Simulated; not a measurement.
# Pd (Palladium): a relaxation

This session takes Pd (Palladium) and sets out to relax the bulk.

Computed with an electronic-structure code (DFT LDA, scalar-relativistic, plane waves, PAW, unless a step's input says otherwise).

1 further run of the same task is left out (set aside as unsound or not needed).

**1. Starting point**

The structure is cubic, space group Fm-3m (No. 225). The conventional cell has a = 3.893 Å, b = 3.893 Å, c = 3.893 Å, α = 90.00°, β = 90.00°, γ = 90.00°. Pd (site symmetry m-3m) is surrounded by 12 Pd at 2.75 Å.

Structure file:

```cif
data_structure
_symmetry_space_group_name_H-M 'Fm-3m'
_symmetry_Int_Tables_number 225
_cell_length_a 3.8930
_cell_length_b 3.8930
_cell_length_c 3.8930
_cell_angle_alpha 90.000
_cell_angle_beta 90.000
_cell_angle_gamma 90.000
_cell_volume 59.00
loop_
_atom_site_label
_atom_site_type_symbol
_atom_site_symmetry_multiplicity
_atom_site_Wyckoff_symbol
_atom_site_fract_x
_atom_site_fract_y
_atom_site_fract_z
_atom_site_occupancy
Pd1 Pd 4 a 0.00000 0.00000 0.00000 1
```

Source of the structure: the Crystallography Open Database.

(A quick probe on a coarse mesh, which set the mesh and smearing, is not shown.)

**3. Relaxing cell and atoms**

input.yaml reads:

```yaml
crystal:
  lattice:
    - [0.0, 1.9465, 1.9465]
    - [1.9465, 0.0, 1.9465]
    - [1.9465, 1.9465, 0.0]
  atoms:
    - { symbol: Pd, position: [0.0, 0.0, 0.0] }
basis:
  ecutwfc: 420
kpoints:
  mp_grid: { grid: [18, 18, 18] }
hamiltonian:
  xc: lda
scf:
  occupations: { method: gaussian, width: 0.1 }
output:
  forces: true
  stress: true
  eigenvalues: true
  write_density: true
  write_potential: true
  elf: true
  volumetric_format: npy
relax:
  adjacent_minimum: "off"
  f_tol: 0.005
  max_steps: 80
  cell: { stress_tol: 0.05 }
```

Command:

```bash
$ dft run input.yaml --threads 2 --pin off --max-ram 5120MiB --backend cpu --events-out ev --progress --plain --runs-dir out
```

What does the calculation give? Wanted: bulk: relaxed cell; bulk: volume.

**Answer**, as computed:

| quantity | value |
| --- | --- |
| bulk: relaxed cell (conventional) | a = 3.839 Å, b = 3.839 Å, c = 3.839 Å, α = 90.00°, β = 90.00°, γ = 90.00° |
| bulk: space group (0.01 Å) | Fm-3m (No. 225) |
| bulk: volume | 14.14 Å³/atom |

Relaxation lowered the bulk's volume by 4.1 %. LDA usually gives cells that are too small. A measured lattice constant a of Pd is 3.8902 Å (293.15 K; quoted in “Dislocation healing during hydrogen absorption and desorption in palladium”, 2022, arxiv:2204.14071); the calculated 3.839 Å misses it by -1.3 %. That is the cell relaxed with LDA, without thermal expansion or zero-point motion.

**Sources of the measured values.**

From “Dislocation healing during hydrogen absorption and desorption in palladium”, 2022, arxiv:2204.14071, for a bulk crystal of Pd at 293.15 K: lattice constant a 3.8902 ± 0.0006 Å.

Run time: one of the runs behind this, the LDA relaxation (6 atoms in its input), took 47 s (wall time) on 2 threads of Intel Xeon 6975P-C (Granite Rapids), with a peak memory of 0.74 GiB. The host was shared, so the time is rough. The program was a development build.
